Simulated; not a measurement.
**Ge2Mo: from a guess to a relaxed structure**

The task: take a trial cell of Ge2Mo to zero force and stress.

Method: DFT PBE, scalar-relativistic, plane waves, PAW.

## Step 1: The starting structure

It takes space group Pnma (No. 62, orthorhombic). Conventional cell: a = 6.343 Å, b = 3.451 Å, c = 8.582 Å, α = 90.00°, β = 90.00°, γ = 90.00°. Ge (site symmetry m) is surrounded by 4 Ge at 2.53 to 2.69 Å and 4 Mo at 2.57 to 2.69 Å. Around Ge (site symmetry m) lie 5 Mo at 2.65 to 2.86 Å and 5 Ge at 2.69 to 3.09 Å. Mo (site symmetry m) has 9 Ge at 2.57 to 2.86 Å as nearest neighbours.

Coordinates:

```cif
data_structure
_symmetry_space_group_name_H-M 'P 1'
_symmetry_Int_Tables_number 1
_cell_length_a 6.3430
_cell_length_b 3.4510
_cell_length_c 8.5820
_cell_angle_alpha 90.000
_cell_angle_beta 90.000
_cell_angle_gamma 90.000
_cell_volume 187.86
loop_
_atom_site_label
_atom_site_type_symbol
_atom_site_fract_x
_atom_site_fract_y
_atom_site_fract_z
_atom_site_occupancy
Ge1 Ge 0.86500 0.25000 0.54070 1
Ge2 Ge 0.63500 0.75000 0.04070 1
Ge3 Ge 0.36500 0.25000 0.95930 1
Ge4 Ge 0.13500 0.75000 0.45930 1
Ge5 Ge 0.93690 0.25000 0.13190 1
Ge6 Ge 0.56310 0.75000 0.63190 1
Ge7 Ge 0.43690 0.25000 0.36810 1
Ge8 Ge 0.06310 0.75000 0.86810 1
Mo1 Mo 0.24980 0.25000 0.67160 1
Mo2 Mo 0.25020 0.75000 0.17160 1
Mo3 Mo 0.74980 0.25000 0.82840 1
Mo4 Mo 0.75020 0.75000 0.32840 1
```

The start is a polymorph listed in a database, not an invented cell.

## Step 2: The guess as it stands, on a coarse mesh

File input.yaml:

```yaml
crystal:
  lattice:
    - [6.34299994, 0.0, 0.0]
    - [0.0, 3.45099998, 0.0]
    - [0.0, 0.0, 8.58199978]
  atoms:
    - { symbol: Ge, position: [0.86500001, 0.25, 0.54070001] }
    - { symbol: Ge, position: [0.63499999, 0.75, 0.04070001] }
    - { symbol: Ge, position: [0.36500001, 0.25, 0.95929999] }
    - { symbol: Ge, position: [0.13499999, 0.75, 0.45929999] }
    - { symbol: Ge, position: [0.93690002, 0.25, 0.13190002] }
    - { symbol: Ge, position: [0.56309998, 0.75, 0.63190002] }
    - { symbol: Ge, position: [0.43690002, 0.25, 0.36809998] }
    - { symbol: Ge, position: [0.06309998, 0.75, 0.86809998] }
    - { symbol: Mo, position: [0.2498, 0.25, 0.67160001] }
    - { symbol: Mo, position: [0.2502, 0.75, 0.17160001] }
    - { symbol: Mo, position: [0.7498, 0.25, 0.82839999] }
    - { symbol: Mo, position: [0.7502, 0.75, 0.32839999] }
basis:
  ecutwfc: 420
kpoints:
  mp_grid: { grid: [4, 6, 2] }
hamiltonian:
  xc: pbe
scf:
  occupations: { method: gaussian, width: 0.1 }
  lower_state_search: "off"
output:
  forces: true
  stress: true
  eigenvalues: true
```

On the command line:

```console
$ dft run input.yaml --threads 1 --pin off --max-ram 2560MiB --backend cpu --events-out ev --progress --plain --runs-dir out
```

What it wrote (excerpt; [...] marks lines left out):

```text
Warning: RAYON_NUM_THREADS=1 ignored (pool sized by the plan → 1); use --threads N
[...]
Pseudopotentials: kind: paw
Pseudopotential: Ge, paw, valence charge 14, recommended cutoff 420 eV (normal), Ge.paw
Pseudopotential: Mo, paw, valence charge 14, recommended cutoff 420 eV (normal), Mo.paw
Functional definition: PBE
[...]
Crystal: 12 atoms, lattice volume = 187.857 Å³
Basis set: ecut = 420 eV, 3679 PW (Γ), exchange–correlation on 90×48×120 points (8 copies of the dense FFT grid, shifted against one another)
Bands: 101, of which v1, the nominal top of the filled ones, is band 84 counted from 1 (83 counted from 0)
Symmetry: 8 space group operations
Space group: Pnma (ITA 62), of the structure as read, at distance tolerance 5.7e-5 Å
k-points: 24 of 48
[...]
SCF iter   1: F=—  HF=-54185.807341 eV  |F-HF|=—  |Δ(HF+E_count)|=         —  Δρ=4.72e-3  dr2=2.62e-2  ethr=1.77e-3  ⟨swp⟩=5.5  Hψ=8138  notcnv=0  defer=3
[...]
SCF iter   7: F=-54185.816438 eV  HF=-54185.816438 eV  |F-HF|=9.42e-9  |Δ(HF+E_count)|=   6.20e-9  Δρ=2.53e-6  dr2=1.94e-8  ethr=5.95e-11  ⟨swp⟩=8.2  Hψ=9437  notcnv=0
[...]
SCF converged after 7 iterations
Free energy (F): -54185.816438 eV
[...]
E sigma→0 (E₀):  -54185.809811 eV
Entropy (-TS):   -0.013254 eV (-1.105 meV/atom)
Fermi energy:    16.094644 eV
[...]
--- Forces (eV/Å), atoms counted from 1 ---
  atom   1  Ge    -0.07880186    -0.00000000     0.02618916
  atom   2  Ge     0.07880186    -0.00000000     0.02618916
  atom   3  Ge    -0.07880186    -0.00000000    -0.02618916
  atom   4  Ge     0.07880186    -0.00000000    -0.02618916
  atom   5  Ge     0.05137181     0.00000000     0.00598301
  atom   6  Ge    -0.05137181     0.00000000     0.00598301
  atom   7  Ge     0.05137181     0.00000000    -0.00598301
  atom   8  Ge    -0.05137181     0.00000000    -0.00598301
[...]
--- Stress (GPa, compression-positive) ---
        3.816599       0.000000       0.000000
        0.000000       3.942470       0.000000
        0.000000       0.000000       3.764203
  P = ⅓ Tr σ = 3.8411 GPa (38.411 kbar)
--- Band table (eV; the first three rows and the last of 24) ---
[...]
```

Wall time 36 s (1 thread of AMD EPYC 7R43 (Zen 3), shared host); peak memory 0.7 GiB.

The probe gives pressure 3.8 GPa, largest force 0.08 eV/Å, gap on this mesh none (metal). The relaxation goes to the converged mesh at once.

## Step 3: Spin check on a coarse mesh

Edit input.yaml of step 2 so:

```diff
@@ -14,6 +14,6 @@
     - { symbol: Ge, position: [0.06309998, 0.75, 0.86809998] }
-    - { symbol: Mo, position: [0.2498, 0.25, 0.67160001] }
-    - { symbol: Mo, position: [0.2502, 0.75, 0.17160001] }
-    - { symbol: Mo, position: [0.7498, 0.25, 0.82839999] }
-    - { symbol: Mo, position: [0.7502, 0.75, 0.32839999] }
+    - { symbol: Mo, position: [0.2498, 0.25, 0.67160001], spin: 1.0 }
+    - { symbol: Mo, position: [0.2502, 0.75, 0.17160001], spin: 1.0 }
+    - { symbol: Mo, position: [0.7498, 0.25, 0.82839999], spin: 1.0 }
+    - { symbol: Mo, position: [0.7502, 0.75, 0.32839999], spin: 1.0 }
 basis:
@@ -31 +31,4 @@
   eigenvalues: true
+  populations: true
+magnetization:
+  spin_polarized: true
```

On the command line:

```console
$ dft run input.yaml --threads 1 --pin off --max-ram 2560MiB --backend cpu --events-out ev --progress --plain --runs-dir out
```

What it wrote (excerpt; [...] marks lines left out):

```text
[...]
SCF converged after 15 iterations
Magnetization: -0.0000 μB (84.0000 up, 84.0000 down)
Absolute magnetization: 0.0000 μB (∫|ρ↑−ρ↓|, with the PAW one-centre terms)
Spin contamination: 0.0000 ħ² per cell (⟨S²⟩ above its minimum at these occupations)
[...]
Free energy (F): -54185.816438 eV
[...]
E sigma→0 (E₀):  -54185.809811 eV
Entropy (-TS):   -0.013254 eV (-1.105 meV/atom)
Fermi energy:    16.094650 eV
[...]
--- Forces (eV/Å), atoms counted from 1 ---
  atom   1  Ge    -0.07879195    -0.00000000     0.02618309
  atom   2  Ge     0.07879195     0.00000000     0.02618309
  atom   3  Ge    -0.07879195    -0.00000000    -0.02618309
  atom   4  Ge     0.07879195     0.00000000    -0.02618309
  atom   5  Ge     0.05137227     0.00000000     0.00598659
  atom   6  Ge    -0.05137227     0.00000000     0.00598659
  atom   7  Ge     0.05137227     0.00000000    -0.00598659
  atom   8  Ge    -0.05137227     0.00000000    -0.00598659
[...]
--- Stress (GPa, compression-positive) ---
        3.816602       0.000000       0.000000
        0.000000       3.942483       0.000000
        0.000000       0.000000       3.764243
  P = ⅓ Tr σ = 3.8411 GPa (38.411 kbar)
--- Band table (eV; the first three rows and the last of 48) ---
[...]
--- Löwdin populations: 12 sites ---
  site symbol       q [e]    m [muB]
     0     Ge     13.9395     0.0000
     1     Ge     13.9395     0.0000
     2     Ge     13.9395     0.0000
     3     Ge     13.9395     0.0000
     4     Ge     14.0088     0.0000
     5     Ge     14.0088     0.0000
     6     Ge     14.0088     0.0000
     7     Ge     14.0088     0.0000
     8     Mo     13.9462    -0.0000
     9     Mo     13.9462    -0.0000
    10     Mo     13.9462    -0.0000
    11     Mo     13.9462    -0.0000
  spilling = 0.002514 (of n_electrons = 168.000000)
```

Wall time 2.3 min (1 thread of AMD EPYC 7R43 (Zen 3), shared host); peak memory 0.96 GiB.

By site:

```tsv
atom	Löwdin electrons
Ge1	13.94
Ge2	13.94
Ge3	13.94
Ge4	13.94
Ge5	14.01
Ge6	14.01
Ge7	14.01
Ge8	14.01
Mo9	13.95
Mo10	13.95
Mo11	13.95
Mo12	13.95
```

The Löwdin counts miss 0.42 of the 168 electrons, which the atomic orbitals do not span, so they are no charges.

The same cell is solved with trial moments on Mo. The largest site moment that stays is 0.00 μB and the cell's total 0.00 μB. The workflow keeps spin only above 0.25 μB on a site, so the next run goes without spin.

(Part 1 of 2 ends here.)
